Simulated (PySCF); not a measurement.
# C2H6Se: electronic structure in real space

For C2H6Se, the scripts below analyse its density (charges, bond critical points, surface potential), see where an electron leaves and enters and measure its response to a uniform field.

Program: PySCF 2.14.0. Level of theory: levels as typed in each script, gas phase, geometry from GFN2-xTB. These are calculated values, not measurements.

## 1. Starting geometry

9 atoms, charge 0, spin multiplicity 1.

Bond lengths: C1–Se2 1.953 Å, C1–H4 1.087 Å, C1–H5 1.086 Å, C1–H6 1.087 Å, Se2–C3 1.953 Å, C3–H7 1.086 Å, C3–H8 1.087 Å, C3–H9 1.087 Å. Angles: Se2–C1–H4 109.2°, Se2–C1–H5 107.7°, Se2–C1–H6 109.2°, H4–C1–H5 110.2°, H4–C1–H6 110.6°, H5–C1–H6 109.9°, C1–Se2–C3 96.9°, Se2–C3–H7 107.7°, Se2–C3–H8 109.2°, Se2–C3–H9 109.2°, H7–C3–H8 109.9°, H7–C3–H9 110.2°, H8–C3–H9 110.6°.

Coordinates:

```xyz
9
charge 0, multiplicity 1
C     1.4610    0.8211    0.0004
Se    0.0000   -0.4744    0.0000
C    -1.4610    0.8211   -0.0004
H     1.3933    1.4366    0.8944
H     2.3941    0.2653   -0.0019
H     1.3939    1.4365   -0.8936
H    -2.3941    0.2653    0.0019
H    -1.3938    1.4366    0.8936
H    -1.3933    1.4366   -0.8944
```

## 2. Density, bond paths and surface potential (PBE0/def2-tzvp)

Input file input.py:

```python
import numpy as np
from pyscf import gto, scf, dft
from pyscf.scf import atom_ks, atom_hf
from scipy.linalg import block_diag

def solve(mol, dm0=None, hcore=None):
    mf = (dft.UKS if mol.spin else dft.RKS)(mol, xc='pbe0')
    mf.grids.level = 3
    mf = mf.density_fit(auxbasis='def2-universal-jkfit')
    mf.conv_tol, mf.max_cycle = 1e-8, 80
    if hcore is not None:
        mf.get_hcore = lambda *args: hcore
    mf.kernel(dm0)
    if not mf.converged:
        mf = mf.newton().run(mf.mo_coeff, mf.mo_occ, max_cycle=30)
    assert mf.converged, 'SCF not converged'
    return mf

mol = gto.M(atom='''
C      1.46098     0.82107     0.00043
Se    -0.00001    -0.47441     0.00000
C     -1.46097     0.82109    -0.00043
H      1.39334     1.43658     0.89440
H      2.39412     0.26528    -0.00186
H      1.39392     1.43653    -0.89358
H     -2.39411     0.26531     0.00186
H     -1.39381     1.43664     0.89357
H     -1.39332     1.43659    -0.89441
''', basis='def2-tzvp', charge=0, spin=0, verbose=4)
mf = solve(mol)
mf.analyze()
# spherically averaged free atoms, for the promolecule
atm = atom_ks.get_atm_nrks(mol, xc='pbe0')
pro = block_diag(*[(atm[a[0]][2] * atm[a[0]][3]) @ atm[a[0]][2].T for a in mol._atom])
np.savez('result.npz', e=mf.e_tot, c=mf.mo_coeff, occ=mf.mo_occ, eps=mf.mo_energy, pro=pro, dip=mf.dip_moment(verbose=0), s2=mf.spin_square()[0])
```

Run with:

```sh
OMP_NUM_THREADS=1 python input.py
```

## 4. Removing and adding an electron (PBE0/def2-tzvp)

input.py, as its differences from that of step 2:

```diff
@@ -30,3 +30,12 @@
 mf = solve(mol)
-mf.analyze()
+out = dict(e0=mf.e_tot, dm0=mf.make_rdm1(), c=mf.mo_coeff, occ=mf.mo_occ, eps=mf.mo_energy)
+for name, dq, spin in [('cation', 1, 1)]:
+    ion = mol.copy().set(charge=mol.charge + dq, spin=spin).build()
+    mi = solve(ion)
+    if spin and dq > 0 and mol.nao < 130:
+        c, _, stable, _ = mi.stability(return_status=True)
+        if not stable:
+            mi = solve(ion, mi.make_rdm1(c, mi.mo_occ))
+    print(name, 'vertical energy change / eV', (mi.e_tot - mf.e_tot) * 27.211386)
+    out.update({'e_' + name: mi.e_tot, 'dm_' + name: mi.make_rdm1(), 's2_' + name: mi.spin_square()[0], 'eps_' + name: mi.mo_energy, 'occ_' + name: mi.mo_occ})
 # spherically averaged free atoms, for the promolecule
@@ -34,2 +43,2 @@
 pro = block_diag(*[(atm[a[0]][2] * atm[a[0]][3]) @ atm[a[0]][2].T for a in mol._atom])
-np.savez('result.npz', e=mf.e_tot, c=mf.mo_coeff, occ=mf.mo_occ, eps=mf.mo_energy, pro=pro, dip=mf.dip_moment(verbose=0), s2=mf.spin_square()[0])
+np.savez('result.npz', pro=pro, **out)
```

## 6. Response to an electric field (PBE0/def2-tzvp)

input.py, as its differences from that of step 4:

```diff
@@ -29,13 +29,10 @@
 ''', basis='def2-tzvp', charge=0, spin=0, verbose=4)
+field = np.array([0.004, 0.0, 0.0])  # atomic units
+mol.set_common_orig(mol.atom_charges() @ mol.atom_coords() / mol.atom_charges().sum())
 mf = solve(mol)
-out = dict(e0=mf.e_tot, dm0=mf.make_rdm1(), c=mf.mo_coeff, occ=mf.mo_occ, eps=mf.mo_energy)
-for name, dq, spin in [('cation', 1, 1)]:
-    ion = mol.copy().set(charge=mol.charge + dq, spin=spin).build()
-    mi = solve(ion)
-    if spin and dq > 0 and mol.nao < 130:
-        c, _, stable, _ = mi.stability(return_status=True)
-        if not stable:
-            mi = solve(ion, mi.make_rdm1(c, mi.mo_occ))
-    print(name, 'vertical energy change / eV', (mi.e_tot - mf.e_tot) * 27.211386)
-    out.update({'e_' + name: mi.e_tot, 'dm_' + name: mi.make_rdm1(), 's2_' + name: mi.spin_square()[0], 'eps_' + name: mi.mo_energy, 'occ_' + name: mi.mo_occ})
+out = dict(dm0=mf.make_rdm1(), d0=mf.dip_moment(unit='AU'), e0=mf.e_tot)
+for name, sign in (('p', 1), ('m', -1)):
+    h = mf.get_hcore() + sign * np.einsum('x,xij->ij', field, mol.intor('int1e_r'))
+    mi = solve(mol, mf.make_rdm1(), h)
+    out.update({'dm' + name: mi.make_rdm1(), 'd' + name: mi.dip_moment(unit='AU'), 'e' + name: mi.e_tot})
 # spherically averaged free atoms, for the promolecule
```

(Steps that only read results are left out.)

Q: Predict the outcome of this session. Wanted: dipole moment; HOMO, LUMO; vertical ionisation energy; polarisability along the field.

The runs gave:

| quantity | value |
| --- | --- |
| dipole moment (PBE0/def2-tzvp) | 1.59 D |
| HOMO, LUMO (PBE0/def2-tzvp) | -5.99, 0.45 eV |
| vertical ionisation energy (PBE0/def2-tzvp) | 8.24 eV |
| polarisability along the field (PBE0/def2-tzvp) | 61.0 bohr³ |

**Reading.** At PBE0/def2-tzvp: The highest Hirshfeld charge is on H5 and H7 (+0.05 e), the lowest on C1 and C3 (−0.14 e). Against the measured dipole moment of C2H6Se, 1.41 D (NIST CCCBDB Release 22 (SRD 101), experimental dipoles), the calculated 1.59 D is off by +0.18 D. The geometry is from GFN2-xTB, and vibration is left out. The ionisation energy from two SCF runs, 8.24 eV, lies 2.2 eV above −ε(HOMO) = 5.99 eV of the same level, PBE0/def2-tzvp, since self-interaction lifts this functional's HOMO. All values hold at the given geometry, in the gas phase.

**Sources of the measured values.**

NIST CCCBDB Release 22 (SRD 101), experimental dipoles reports, for the gas of C2H6Se: dipole moment 1.41 D.

Timing: 3 timed runs behind this (inputs of 9 atoms) needed 13 to 33 s of wall time each, on one thread of Intel Xeon Platinum 8259CL (Skylake/Cascade Lake). The hosts were shared with other jobs, which can slow a run.
